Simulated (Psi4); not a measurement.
# SiHCl3 (trichlorosilane): PBE0/def2-SVPD

Aim: the vertical singlet–triplet gap of SiHCl3 (trichlorosilane) at PBE0/def2-SVPD, from 2 runs. 

The calculation is run with Psi4 1.11.

2 further runs of the same task are left out: 1 that didn't finish, 1 set aside as unsound or not needed. Runs told in other sessions of the task aren't counted.

**Measured values to compare with.**

NIST CCCBDB quotes, for the gas: dipole moment 0.86 D.

The runs below are set against these values where they give the same quantity.

### Step 1. The structure to begin with

SiHCl3 has 5 atoms, charge 0, and is taken as a singlet. SMILES: `Cl[SiH](Cl)Cl`. The coordinates come from a PBE0-D4/def2-TZVP relaxation.

Bond lengths: Cl1–Si2 2.030 Å, Si2–Cl3 2.030 Å, Si2–Cl4 2.030 Å, Si2–H5 1.469 Å. Angles: Cl1–Si2–Cl3 109.5°, Cl1–Si2–Cl4 109.5°, Cl3–Si2–Cl4 109.5°, Cl1–Si2–H5 109.5°, Cl3–Si2–H5 109.4°, Cl4–Si2–H5 109.4°.

### Step 2. Energy and forces at PBE0/def2-SVPD

job.inp

```
memory 2.2 GB

molecule molecule1 {
  0 1
  Cl     1.690930    -0.571430     0.891880
  Si    -0.081300    -0.012690     0.075440
  Cl     0.017700     1.933700    -0.491290
  Cl    -0.476020    -1.170520    -1.544190
  H     -1.151310    -0.179060     1.068150
  units angstrom
  symmetry c1
  no_reorient
  no_com
}

set {
  basis def2-SVPD
  puream true
  e_convergence 1e-09
  d_convergence 1e-08
  scf_type pk
  dft_radial_points 99
  dft_spherical_points 590
}

e_tot = gradient("pbe0")
```

On the command line:

```bash
$ psi4 -i job.inp -o job.out -n 1
```

job.out:

```text
[...]
  Running in c1 symmetry.
[...]
  Nuclear repulsion =  338.990847764318517
[...]
  Multiplicity = 1
[...]
  Nalpha       = 33
  Nbeta        = 33
[...]
    Number of basis functions: 113
[...]
   @RKS iter   1: -1669.72864522350551    1.14382e-01   2.44329e-03 DIIS/ADIIS
[...]
   @RKS iter   9: -1669.76512370276828   -1.02318e-11   4.27136e-09 DIIS
[...]
    Orbital Energies [Eh]
    ---------------------
    Doubly Occupied:
       1A   -101.714612     2A   -101.714604     3A   -101.714599
       4A    -66.369754     5A     -9.564079     6A     -9.564077
       7A     -9.564071     8A     -7.303111     9A     -7.303105
      10A     -7.303102    11A     -7.296909    12A     -7.296906
      13A     -7.296882    14A     -7.296864    15A     -7.296854
      16A     -7.296851    17A     -5.449130    18A     -3.788016
      19A     -3.788015    20A     -3.784471    21A     -0.907563
      22A     -0.869232    23A     -0.869231    24A     -0.576291
      25A     -0.458533    26A     -0.458532    27A     -0.454530
      28A     -0.385960    29A     -0.385958    30A     -0.363983
      31A     -0.363981    32A     -0.357495    33A     -0.349171
[...]
  @RKS Final Energy: -1669.76512370276828
   => Energetics <=
    Nuclear Repulsion Energy =            338.9908477643185165
    One-Electron Energy =               -2982.1768995467814420
    Two-Electron Energy =                1053.0862833141941337
    DFT Exchange-Correlation Energy =     -79.6653552344995006
    Empirical Dispersion Energy =           0.0000000000000000
    VV10 Nonlocal Energy =                  0.0000000000000000
    Total Energy =                      -1669.7651237027682782
[...]
 Multipole Moments:
 ------------------------------------------------------------------------------------
     Multipole            Electronic (a.u.)      Nuclear  (a.u.)        Total (a.u.)
 ------------------------------------------------------------------------------------
 L = 1.  Multiply by 2.5417464519 to convert [e a0] to [Debye]
 Dipole X            :        -35.5238496           35.2714736           -0.2523760
 Dipole Y            :         -5.5252478            5.4859316           -0.0393162
 Dipole Z            :         32.9583537          -32.7241794            0.2341742
 Magnitude           :                                                    0.3465213
[...]
  -Total Gradient:
     Atom            X                  Y                   Z
    ------   -----------------  -----------------  -----------------
       1       -0.008406630115     0.002560819482    -0.003591711964
       2        0.005720881367     0.000896947188    -0.005307766968
       3       -0.000654232660    -0.009066929264     0.002812138724
       4        0.001623115208     0.005332720014     0.007683591185
       5        0.001720193938     0.000275700521    -0.001598239575
[...]
```

It took 16 s on 1 thread of AMD EPYC 9R45 (Zen 5), shared host; peak memory 0.78 GiB.

### Step 3. The triplet: a single-point energy at UPBE0/def2-SVPD

cl3hsi.py

```python
import psi4

psi4.set_memory(2200000000)
psi4.set_num_threads(1)
psi4.set_output_file('cl3hsi.out', False)

mol = psi4.geometry("""
0 3
Cl     1.690930    -0.571430     0.891880
Si    -0.081300    -0.012690     0.075440
Cl     0.017700     1.933700    -0.491290
Cl    -0.476020    -1.170520    -1.544190
H     -1.151310    -0.179060     1.068150
symmetry c1
""")

psi4.set_options({
    'reference': 'uks',
    'puream': True,
    'e_convergence': 1e-09,
    'd_convergence': 1e-08,
    'scf_type': 'pk',
    'dft_radial_points': 99,
    'dft_spherical_points': 590,
    'maxiter': 100,
})

e, wfn = psi4.energy('pbe0/def2-SVPD', return_wfn=True)
psi4.oeprop(wfn, 'LOWDIN_CHARGES', 'WIBERG_LOWDIN_INDICES', 'MAYER_INDICES')
print(f'total energy {e:.8f} hartree = {e * 27.211386:.5f} eV')
```

On the command line:

```bash
$ python cl3hsi.py
```

cl3hsi.out:

```text
[...]
  Running in c1 symmetry.
[...]
  Nuclear repulsion =  338.990847764318517
[...]
  Multiplicity = 3
[...]
  Nalpha       = 34
  Nbeta        = 32
[...]
    Number of basis functions: 113
[...]
   @UKS iter   1: -1669.45259698692735    3.90430e-01   2.27478e-03 ADIIS/DIIS
[...]
   @UKS iter  18: -1669.49186931544386   -6.20730e-11   4.87644e-09 DIIS
[...]
   @S^2 Observed:                2.007145163E+00
[...]
    Orbital Energies [Eh]
    ---------------------
    Alpha Occupied:
       1A   -101.739937     2A   -101.739930     3A   -101.739855
       4A    -66.296852     5A     -9.588670     6A     -9.588667
       7A     -9.588590     8A     -7.328476     9A     -7.328461
      10A     -7.328371    11A     -7.325029    12A     -7.325025
      13A     -7.324955    14A     -7.319342    15A     -7.319334
      16A     -7.319264    17A     -5.392230    18A     -3.729475
      19A     -3.729470    20A     -3.723398    21A     -0.928916
      22A     -0.895986    23A     -0.895928    24A     -0.586040
      25A     -0.474849    26A     -0.474841    27A     -0.458510
      28A     -0.419430    29A     -0.419388    30A     -0.392013
      31A     -0.384173    32A     -0.384129    33A     -0.368478
      34A     -0.082582
[...]
  @UKS Final Energy: -1669.49186931544386
   => Energetics <=
    Nuclear Repulsion Energy =            338.9908477643185165
    One-Electron Energy =               -2981.6250027735995900
    Two-Electron Energy =                1052.7959386451102546
    DFT Exchange-Correlation Energy =     -79.6536529512730738
    Empirical Dispersion Energy =           0.0000000000000000
    VV10 Nonlocal Energy =                  0.0000000000000000
    Total Energy =                      -1669.4918693154438643
  UHF NO Occupations:
  HONO-2 :   32  A 1.9988719
  HONO-1 :   33  A 1.0000000
[...]
 Multipole Moments:
 ------------------------------------------------------------------------------------
     Multipole            Electronic (a.u.)      Nuclear  (a.u.)        Total (a.u.)
 ------------------------------------------------------------------------------------
 L = 1.  Multiply by 2.5417464519 to convert [e a0] to [Debye]
 Dipole X            :          1.5032810           -1.6800177           -0.1767366
 Dipole Y            :          0.2338213           -0.2613269           -0.0275057
 Dipole Z            :         -1.3947114            1.5586836            0.1639722
 Magnitude           :                                                    0.2426506
[...]
```

On the terminal:

```text
total energy -1669.49186932 hartree = -45429.18768 eV
```

Wall time 28 s (1 thread of AMD EPYC 9R45 (Zen 5), shared host); peak memory 0.78 GiB.

### Step 4. Summary of results

At PBE0/def2-SVPD:

| quantity | value |
| --- | --- |
| singlet: total energy | -1669.76512 Eh |
| singlet: dipole moment | 0.88 D |
| singlet: HOMO energy | -9.50 eV |
| singlet: LUMO energy | -0.39 eV |
| singlet: HOMO–LUMO gap | 9.11 eV |
| singlet: largest force on an atom | 0.489 eV/Å |
| triplet: total energy | -1669.49187 Eh |
| triplet: dipole moment | 0.62 D |
| triplet: HOMO energy (highest over α and β) | -2.25 eV |
| triplet: ⟨S²⟩ | 2.007 |
| vertical energy of the triplet above the singlet | 7.436 eV |

At this shape the triplet lies 7.44 eV (171 kcal/mol) above the singlet. The largest force (singlet) is 0.49 eV/Å: the shape isn't a stationary point for this species at this level. At PBE0/def2-SVPD: Experiment gives 0.86 D for the dipole moment (NIST CCCBDB), so the computed value is 0.02 D (2.4 %) too high.
